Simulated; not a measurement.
# Na2AgSbCl6: normal modes

Aim: for Na2AgSbCl6, relax the cell and compute the harmonic modes.

Method: DFT PBEsol, scalar-relativistic, plane waves, PAW.

1 further run of the same task is left out (it didn't finish).

**1. The system as given**

The structure is cubic, space group Fm-3m (No. 225). Conventional cell: a = 10.643 Å, b = 10.643 Å, c = 10.643 Å, α = 90.00°, β = 90.00°, γ = 90.00°. Around Na (site symmetry -43m) lie 12 Cl at 3.76 Å. Ag (site symmetry m-3m) is surrounded by 6 Cl at 2.68 Å. Around Sb (site symmetry m-3m) lie 6 Cl at 2.65 Å. Cl (site symmetry 4mm) is surrounded by 1 Sb at 2.65 Å and 1 Ag at 2.68 Å and 4 Na at 3.76 Å.

Structure file:

```cif
data_structure
_symmetry_space_group_name_H-M 'Fm-3m'
_symmetry_Int_Tables_number 225
_cell_length_a 10.6431
_cell_length_b 10.6431
_cell_length_c 10.6431
_cell_angle_alpha 90.000
_cell_angle_beta 90.000
_cell_angle_gamma 90.000
_cell_volume 1205.60
loop_
_atom_site_label
_atom_site_type_symbol
_atom_site_symmetry_multiplicity
_atom_site_Wyckoff_symbol
_atom_site_fract_x
_atom_site_fract_y
_atom_site_fract_z
_atom_site_occupancy
Na1 Na 8 c 0.25000 0.25000 0.75000 1
Ag1 Ag 4 b 0.50000 0.00000 0.00000 1
Sb1 Sb 4 a 0.00000 0.00000 0.00000 1
Cl1 Cl 24 e 0.24853 0.00000 0.00000 1
```

Source of the structure: the Materials Project (structure only).

**2. Probe: one point at the start**

The input, input.yaml:

```yaml
crystal:
  lattice:
    - [0.0, 5.321551, 5.321551]
    - [5.321551, 0.0, 5.321551]
    - [5.321551, 5.321551, 0.0]
  atoms:
    - { symbol: Na, position: [0.75, 0.75, 0.75] }
    - { symbol: Na, position: [0.25, 0.25, 0.25] }
    - { symbol: Ag, position: [0.5, 0.5, 0.5] }
    - { symbol: Sb, position: [0.0, 0.0, 0.0] }
    - { symbol: Cl, position: [0.751473, 0.248527, 0.248527] }
    - { symbol: Cl, position: [0.248527, 0.248527, 0.751473] }
    - { symbol: Cl, position: [0.248527, 0.751473, 0.751473] }
    - { symbol: Cl, position: [0.248527, 0.751473, 0.248527] }
    - { symbol: Cl, position: [0.751473, 0.248527, 0.751473] }
    - { symbol: Cl, position: [0.751473, 0.751473, 0.248527] }
basis:
  ecutwfc: 420
kpoints:
  mp_grid: { grid: [4, 4, 4] }
hamiltonian:
  xc: pbesol
scf:
  occupations: { method: gaussian, width: 0.1 }
output:
  forces: true
  stress: true
  eigenvalues: true
```

Run with:

```
$ dft run input.yaml --threads 2 --pin off --max-ram 5120MiB --backend cpu --events-out ev --progress --plain --runs-dir out
```

Output:

```text
[... 41 lines left out ...]
SCF 1 converged in 7 iterations: F = -23256.902748 eV  dr2 = 4.18e-8
SCF converged after 7 iterations
Free energy (F): -23256.902748 eV
Harris-Foulkes:  -23256.902748 eV  (|F-HF|=2.45e-9)
Internal energy: -23256.902748 eV  (E = F + TS)
E sigma→0 (E₀):  -23256.902748 eV
Fermi energy:    3.827458 eV
--- Per-component energies (eV) ---
  E_band       = -1346.193388
  E_kinetic    = 1935.484747
  E_local      = -10834.369217  (includes V_loc(G=0)·N_el)
  E_nonlocal   = 853.203746
  E_hartree    = 4408.825130
  E_xc         = -1029.142661
  E_vxc        = -1151.983862  (∫ρ·V_xc dr)
  E_paw        = -12691.664884  (= ΣΔE_a)
  E_vpaw       = -966.182250  (= ΣTr[D̂ρ^β])
  E_aug_tail   = 0.000782  (compensation charges beyond the density's cutoff)
  E_ewald      = -5900.474967
  E_core_change = 1.234576  (= ΣΔE_core)
  E_smearing   = -0.000000  (= −TS)
  E_closure    = -0.000000  (closes the sum)
  Σ components = -23256.902748   (vs F -23256.902748, Δ=0.00e0)
--- Forces (eV/Å), atoms counted from 1 ---
  atom   1  Na    -0.00000000    -0.00000000     0.00000000
  atom   2  Na    -0.00000000    -0.00000000    -0.00000000
  atom   3  Ag     0.00000000    -0.00000000    -0.00000000
  atom   4  Sb    -0.00000000     0.00000000     0.00000000
  atom   5  Cl     0.06913995    -0.00000000     0.00000000
  atom   6  Cl    -0.00000000     0.00000000     0.06913995
  atom   7  Cl    -0.06913995     0.00000000    -0.00000000
  atom   8  Cl     0.00000000     0.06913995    -0.00000000
  atom   9  Cl    -0.00000000    -0.06913995    -0.00000000
  atom  10  Cl    -0.00000000     0.00000000    -0.06913995
  max |Σ_I F_I| component: 4.74e-17 eV/Å
--- Stress (GPa, compression-positive) ---
       -1.532167       0.000000      -0.000000
       -0.000000      -1.532167       0.000000
       -0.000000       0.000000      -1.532167
  P = ⅓ Tr σ = -1.5322 GPa (-15.322 kbar)
--- Band table (eV; the first three rows and the last of 8) ---
  k-point 0: bands = ["-87.1019", "-50.6533", "-50.6533", "-50.6533", "-49.5340", "-49.5340", "-26.4283", "-26.4283", "-26.4163", "-26.4163", "-26.4163", "-21.5926", "-21.5926", "-21.5926", "-21.5924", "-21.5924", "-21.5924", "-12.2448", "-11.6145", "-11.6145", "-11.6145", "-11.4015", "-11.4015", "-6.2865", "-1.9218", "-1.9218", "-1.9218", "-1.1450", "-1.1450", "-0.8261", "-0.8261", "-0.8261", "0.3964", "0.6306", "0.6306", "0.6306", "0.6702", "0.6702", "0.6702", "0.7282", "0.7282", "0.7282", "1.1812", "1.1812", "1.1812", "2.0801", "2.0801", "5.2023", "5.3884", "5.3884", "5.3884", "6.2075", "8.3958", "9.3165"]
  k-point 1: bands = ["-87.1019", "-50.6533", "-50.6533", "-50.6533", "-49.5340", "-49.5340", "-26.4283", "-26.4283", "-26.4163", "-26.4163", "-26.4163", "-21.5926", "-21.5926", "-21.5926", "-21.5925", "-21.5925", "-21.5925", "-12.1892", "-11.6900", "-11.5981", "-11.5981", "-11.4201", "-11.4201", "-6.1859", "-2.2151", "-1.9988", "-1.9988", "-0.8514", "-0.8514", "-0.7460", "-0.7083", "-0.7083", "0.0082", "0.2926", "0.2926", "0.7027", "0.7027", "0.7032", "0.7651", "0.8977", "0.8977", "1.0021", "1.0021", "1.0941", "1.3076", "1.7123", "1.7123", "4.9087", "5.6499", "5.9892", "5.9892", "6.4768", "8.5931", "9.1274"]
  k-point 2: bands = ["-87.1019", "-50.6533", "-50.6533", "-50.6533", "-49.5340", "-49.5340", "-26.4283", "-26.4283", "-26.4163", "-26.4163", "-26.4162", "-21.5925", "-21.5925", "-21.5925", "-21.5925", "-21.5925", "-21.5925", "-12.1104", "-11.7881", "-11.5773", "-11.5773", "-11.4431", "-11.4431", "-6.0787", "-2.4754", "-2.0534", "-2.0534", "-0.5804", "-0.5111", "-0.5111", "-0.4622", "-0.4622", "-0.3272", "0.0280", "0.0280", "0.4486", "0.4486", "0.8343", "0.8603", "0.8777", "0.8777", "0.9227", "0.9773", "0.9773", "1.4615", "1.4615", "1.8164", "4.4208", "6.4607", "6.5261", "6.6097", "6.6097", "8.3304", "8.6130"]
  k-point 7: bands = ["-87.1019", "-50.6533", "-50.6533", "-50.6533", "-49.5340", "-49.5340", "-26.4283", "-26.4283", "-26.4163", "-26.4163", "-26.4162", "-21.5926", "-21.5926", "-21.5925", "-21.5925", "-21.5924", "-21.5924", "-12.0864", "-11.7110", "-11.6235", "-11.6235", "-11.4824", "-11.4268", "-6.0694", "-2.2232", "-1.7170", "-1.7170", "-1.2819", "-0.8391", "-0.6546", "-0.6546", "-0.3309", "0.1015", "0.1015", "0.1156", "0.2533", "0.2608", "0.3207", "0.3207", "0.7910", "0.8622", "0.8622", "1.0963", "1.0963", "1.2152", "1.5636", "3.1056", "5.6295", "6.0013", "6.0013", "6.9074", "6.9074", "8.0207", "8.1401"]
```

Wall time 9.7 s (2 threads of Intel Xeon at 2.50GHz (Skylake/Cascade Lake), shared host); peak memory 0.68 GiB.

Read-out: pressure -1.5 GPa, largest force 0.07 eV/Å, gap on this mesh 1.18 eV. The gap decides the next run's mesh: 6×6×6 points and a smearing of 0.02 eV.

[end of part 1 of 4]
